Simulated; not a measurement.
# CH7AlOSi: one molecule under many settings, part 2 of 2

Gaussian basis; the settings change from run to run.

## 7. SPW92/x2c-TZVPPall

This run has the search for lower states set to light.

File in.yaml:

```yaml
crystal:
  periodic: [false, false, false]
  atoms:
    - {symbol: C, position_ang: [0.143710, 1.954104, 0.509202]}
    - {symbol: Al, position_ang: [0.410335, 0.031327, 0.423579]}
    - {symbol: O, position_ang: [1.566356, -0.637221, 1.478736]}
    - {symbol: Si, position_ang: [-0.806484, -1.469544, -1.101117]}
    - {symbol: H, position_ang: [0.781814, 2.415466, 1.266708]}
    - {symbol: H, position_ang: [-0.897026, 2.198780, 0.744957]}
    - {symbol: H, position_ang: [0.363636, 2.425990, -0.453998]}
    - {symbol: H, position_ang: [1.764066, -1.571940, 1.506913]}
    - {symbol: H, position_ang: [-2.282724, -1.379394, -0.899147]}
    - {symbol: H, position_ang: [-0.551436, -1.122690, -2.530516]}
    - {symbol: H, position_ang: [-0.426945, -2.901779, -0.924718]}
basis:
  gaussian: {orbitals: x2c-TZVPPall}
hamiltonian: {xc: {name: SPW92}}
scf: {lower_state_search: light}
```

Command:

```console
$ dft run in.yaml --threads 2 --pin off --events-out ev --progress --plain --max-ram 4352MiB
```

The program printed:

```text
Functional definition: SPW92
  name "SPW92"
  cite "Dirac, Proc. Camb. Phil. Soc. 26, 376 (1930) doi:10.1017/S0305004100016108"
  cite "Slater, Phys. Rev. 81, 385 (1951) doi:10.1103/PhysRev.81.385"
  cite "Perdew & Wang, Phys. Rev. B 45, 13244 (1992) doi:10.1103/PhysRevB.45.13244"
  exchange = slater_x
  correlation = pw_c
1313 factors; their error is unknown
mean field evaluation 1: about -17602.0140 eV, gradient 9.5e1 eV
mean field evaluation 2: about -17510.2422 eV, gradient 2.0e2 eV
mean field evaluation 4: about -17618.9071 eV, gradient 2.0e1 eV
mean field evaluation 8: about -17619.7829 eV, gradient 1.2e-1 eV
mean field evaluation 16: about -17619.7616 eV, gradient 1.8e-4 eV
mean field -17619.76159127 eV, -647.5142953760 hartree, gradient 4.1e-5 eV, S^2 0.000000; 0 other end points of the search recorded, 0 dependent functions left out
reference -17619.76163771 eV, -647.5142970824 hartree; 24, 24 occupied and 220, 220 virtual orbitals, 1313 factors
Total energy: -17619.76163771 eV, -647.5142970824 hartree
Relativity: scalar
```

Wall time 1.6 s (2 threads of Intel Xeon Platinum 8488C, shared host).

## 8. HF/pcseg-2

Set apart from the defaults: atoms shaken by 0.15 Å, density fitting with cc-pVTZ-jkfit.

File in.yaml:

```yaml
crystal:
  periodic: [false, false, false]
  atoms:
    - {symbol: C, position_ang: [0.148293, 1.907728, 0.456527]}
    - {symbol: Al, position_ang: [0.394721, 0.370145, 0.431144]}
    - {symbol: O, position_ang: [1.506436, -0.691631, 1.600127]}
    - {symbol: Si, position_ang: [-0.676639, -1.416266, -1.165403]}
    - {symbol: H, position_ang: [0.885582, 2.284901, 1.403377]}
    - {symbol: H, position_ang: [-0.844063, 2.296917, 0.589273]}
    - {symbol: H, position_ang: [-0.005505, 2.303717, -0.237748]}
    - {symbol: H, position_ang: [1.880608, -1.498085, 1.605558]}
    - {symbol: H, position_ang: [-2.460415, -1.350292, -0.780416]}
    - {symbol: H, position_ang: [-0.653400, -1.003053, -2.828089]}
    - {symbol: H, position_ang: [-0.335985, -3.080186, -1.041848]}
basis:
  gaussian: {orbitals: pcseg-2, fitting: {mean_field: cc-pVTZ-jkfit}}
hamiltonian: {xc: {name: HF}}
output: {forces: true}
```

The command is unchanged.

The program printed, shortened:

```text
Functional definition: HF
  name "HF"
  cite "Fock, Z. Phys. 61, 126 (1930) doi:10.1007/BF01340294"
  parent pbe
[...]
610 factors; integrals over basis functions are off by at most 8.6e-1 eV
[...]
mean field -17618.66893932 eV, -647.4741411572 hartree, gradient 3.6e-5 eV, S^2 0.000000; 0 other end points of the search recorded, 0 dependent functions left out
[...]
reference -17618.66893932 eV, -647.4741411572 hartree; 24, 24 occupied and 202, 202 virtual orbitals, 610 factors
Total energy: -17618.66893932 eV, -647.4741411572 hartree
Atom 0 at     0.148293     1.907728     0.456527 Å, force     1.916271     3.436381    21.170758 eV/Å
Atom 1 at     0.394721     0.370145     0.431144 Å, force     3.894550   -17.864988     1.129791 eV/Å
Atom 2 at     1.506436    -0.691631     1.600127 Å, force    -3.449209     6.106660    -1.787596 eV/Å
Atom 3 at    -0.676639    -1.416266    -1.165403 Å, force    -2.522868    -0.976527    -1.318966 eV/Å
Atom 4 at     0.885582     2.284901     1.403377 Å, force    -2.134937    -0.100954    -3.462225 eV/Å
Atom 5 at    -0.844063     2.296917     0.589273 Å, force    -1.170664    -0.736429     2.406602 eV/Å
Atom 6 at    -0.005505     2.303717    -0.237748 Å, force    -0.387905    11.356892   -19.551050 eV/Å
Atom 7 at     1.880608    -1.498085     1.605558 Å, force     1.163665    -3.107875    -0.348640 eV/Å
Atom 8 at    -2.460415    -1.350292    -0.780416 Å, force     2.992395    -0.138189    -0.669240 eV/Å
Atom 9 at    -0.653400    -1.003053    -2.828089 Å, force     0.048089    -0.745871     2.606423 eV/Å
Atom 10 at    -0.335985    -3.080186    -1.041848 Å, force    -0.349386     2.770897    -0.175857 eV/Å
Dipole moment:     0.141054     0.734053     0.054898 e Å
```

It took 1.4 s on 2 threads of Intel Xeon Platinum 8488C, shared host.

Largest force 22.614 eV/Å, dipole 3.60 D.

## 9. HSE06/def2-TZVP

This run has a grid of angular degree 47, D3(BJ) with three-body dispersion.

File in.yaml:

```yaml
crystal:
  periodic: [false, false, false]
  atoms:
    - {symbol: C, position_ang: [0.143710, 1.954104, 0.509202]}
    - {symbol: Al, position_ang: [0.410335, 0.031327, 0.423579]}
    - {symbol: O, position_ang: [1.566356, -0.637221, 1.478736]}
    - {symbol: Si, position_ang: [-0.806484, -1.469544, -1.101117]}
    - {symbol: H, position_ang: [0.781814, 2.415466, 1.266708]}
    - {symbol: H, position_ang: [-0.897026, 2.198780, 0.744957]}
    - {symbol: H, position_ang: [0.363636, 2.425990, -0.453998]}
    - {symbol: H, position_ang: [1.764066, -1.571940, 1.506913]}
    - {symbol: H, position_ang: [-2.282724, -1.379394, -0.899147]}
    - {symbol: H, position_ang: [-0.551436, -1.122690, -2.530516]}
    - {symbol: H, position_ang: [-0.426945, -2.901779, -0.924718]}
basis:
  gaussian: {orbitals: def2-TZVP, final_grid: {core_spheres: 20, valence_spheres: 16, degree: 47}}
hamiltonian: {xc: {name: HSE06}, dispersion: d3bjatm}
output: {forces: true}
```

The command is unchanged.

The program printed, shortened:

```text
Functional definition: HSE06
  name "HSE06"
  cite "Heyd, Scuseria & Ernzerhof, J. Chem. Phys. 118, 8207 (2003) doi:10.1063/1.1564060"
  cite "Krukau, Vydrov, Izmaylov & Scuseria, J. Chem. Phys. 125, 224106 (2006) doi:10.1063/1.2404663"
  cite "Heyd & Scuseria, J. Chem. Phys. 120, 7274 (2004) doi:10.1063/1.1668634"
  cite "Ernzerhof & Perdew, J. Chem. Phys. 109, 3313 (1998) doi:10.1063/1.476928"
  cite "Perdew, Burke & Ernzerhof, Phys. Rev. Lett. 77, 3865 (1996) doi:10.1103/PhysRevLett.77.3865"
  parent pbe
[...]
  # The whole range is PBE's own exchange, as in plane waves. The composition of these papers is wPBEh.
[...]
1186 factors; their error is unknown
97 factors; integrals over basis functions are off by at most 8.1e-7 eV
[...]
Atom 1 at     0.410335     0.031327     0.423579 Å, force     0.000125    -0.007568    -0.001315 eV/Å
Atom 2 at     1.566356    -0.637221     1.478736 Å, force     0.008447     0.006786     0.010118 eV/Å
Atom 3 at    -0.806484    -1.469544    -1.101117 Å, force    -0.002809    -0.003421    -0.003465 eV/Å
Atom 4 at     0.781814     2.415466     1.266708 Å, force     0.001730     0.000664     0.002086 eV/Å
Atom 5 at    -0.897026     2.198780     0.744957 Å, force    -0.001526    -0.000164     0.000523 eV/Å
Atom 6 at     0.363636     2.425990    -0.453998 Å, force     0.000133    -0.000176    -0.001443 eV/Å
Atom 7 at     1.764066    -1.571940     1.506913 Å, force    -0.001296    -0.008050    -0.002689 eV/Å
Atom 8 at    -2.282724    -1.379394    -0.899147 Å, force    -0.002359    -0.000276     0.000093 eV/Å
Atom 9 at    -0.551436    -1.122690    -2.530516 Å, force     0.000162     0.000661    -0.002263 eV/Å
Atom 10 at    -0.426945    -2.901779    -0.924718 Å, force    -0.000054    -0.002750    -0.000606 eV/Å
Dipole moment:     0.001000    -0.033143    -0.004172 e Å
```

Run time: 6 s. Hardware: 2 threads of Intel Xeon Platinum 8488C, shared host.

Largest force 0.015 eV/Å, dipole 0.16 D.

## 10. r2SCANh/6-31G*

Options: charge +1, multiplicity 2.

in.yaml, as its differences from that of step 9:

```diff
@@ -15,4 +15,6 @@
 basis:
-  gaussian: {orbitals: def2-TZVP, final_grid: {core_spheres: 20, valence_spheres: 16, degree: 47}}
-hamiltonian: {xc: {name: HSE06}, dispersion: d3bjatm}
+  gaussian: {orbitals: "6-31G*"}
+total_charge: 1
+magnetization: {spin_polarized: true, initial_magnetization: 1}
+hamiltonian: {xc: {name: r2SCANh}}
 output: {forces: true}
```

The command is unchanged.

The program printed, shortened:

```text
Functional definition: r2SCANh
  name "r2SCANh"
  cite "Bursch, Neugebauer, Ehlert & Grimme, J. Chem. Phys. 156, 134105 (2022) doi:10.1063/5.0086040"
  cite "Furness, Kaplan, Ning, Perdew & Sun, J. Phys. Chem. Lett. 11, 8208 (2020) doi:10.1021/acs.jpclett.0c02405"
  cite "Furness, Kaplan, Ning, Perdew & Sun, J. Phys. Chem. Lett. 11, 9248 (2020) doi:10.1021/acs.jpclett.0c03077"
  parent r2scan
[...]
821 factors; integrals over basis functions are off by at most 8.2e-4 eV
[...]
mean field -17660.46215011 eV, -649.0100133255 hartree, gradient 7.9e-5 eV, S^2 0.759467; 0 other end points of the search recorded, 0 dependent functions left out
[...]
reference -17660.46216513 eV, -649.0100138774 hartree; 24, 23 occupied and 58, 59 virtual orbitals, 821 factors
Total energy: -17660.46216513 eV, -649.0100138774 hartree
[...]
Atom 1 at     0.410335     0.031327     0.423579 Å, force     1.353888     0.411917     1.459733 eV/Å
Atom 2 at     1.566356    -0.637221     1.478736 Å, force    -0.874603     0.151272    -0.865298 eV/Å
Atom 3 at    -0.806484    -1.469544    -1.101117 Å, force    -1.439196    -1.551925    -1.763840 eV/Å
Atom 4 at     0.781814     2.415466     1.266708 Å, force     0.327485    -0.561776     0.240311 eV/Å
Atom 5 at    -0.897026     2.198780     0.744957 Å, force    -0.091369    -0.226717     0.011346 eV/Å
Atom 6 at     0.363636     2.425990    -0.453998 Å, force     0.056198    -0.207131    -0.133024 eV/Å
Atom 7 at     1.764066    -1.571940     1.506913 Å, force     0.471120    -0.511880     0.385832 eV/Å
Atom 8 at    -2.282724    -1.379394    -0.899147 Å, force     0.245755     0.395351     0.431558 eV/Å
Atom 9 at    -0.551436    -1.122690    -2.530516 Å, force     0.354499     0.414278     0.331179 eV/Å
Atom 10 at    -0.426945    -2.901779    -0.924718 Å, force     0.371604     0.323798     0.446309 eV/Å
Dipole moment:    -0.233880    -0.045537    -0.247268 e Å
```

Run time: 4.1 s. Hardware: 2 threads of Intel Xeon Platinum 8488C, shared host.

Largest force 2.755 eV/Å, ⟨S²⟩ 0.759.

## 11. All runs side by side

```csv
level,charge,multiplicity,geometry,functions,energy (eV),time
wB97/def2-TZVPD,0,1,relaxed,226,-17675.169,10 s
r2SCAN/def2-SVPD,0,3,shaken,147,-17658.180,13 s
PBE/def2-SVPD,0,1,shaken,147,-17647.407,2.2 s
PBE-QIDH/pcseg-2,0,1,"relaxed, point charge",226,-17688.399,6 s
B3LYP/x2c-TZVPPall,0,1,shaken,244,-17666.815,12 s
SPW92/x2c-TZVPPall,0,1,relaxed,244,-17619.762,1.6 s
HF/pcseg-2,0,1,shaken,226,-17618.669,1.4 s
HSE06/def2-TZVP,0,1,relaxed,178,-17665.659,6 s
r2SCANh/6-31G*,1,2,relaxed,82,-17660.462,4.1 s
```

## 12. Outcome

What follows sums up all 2 parts.

```
                                         quantity                   value
                                             runs                       9
                                         quickest       HF/pcseg-2, 1.4 s
                                          slowest  r2SCAN/def2-SVPD, 13 s
spread of total energies, same state and geometry                 55.4 eV
                  dipole, same state and geometry          0.16 to 0.24 D
```

**Reading.** r2SCAN/def2-SVPD took 9 times as long as HF/pcseg-2. The jobs differ in tasks and options as well as level. The totals spread over 55 eV; they can't be compared across methods or bases. Some of these runs are scalar-relativistic and others not, which shifts the totals of all-electron atoms past neon by eV; core potentials, where a basis has them, take the core out of the total altogether. At the PBE0-D4/def2-TZVP geometry and in the same state, runs without warnings or point charges leave forces up to 0.25 eV/Å (wB97/def2-TZVPD), against 22.6 eV/Å where the atoms were moved.
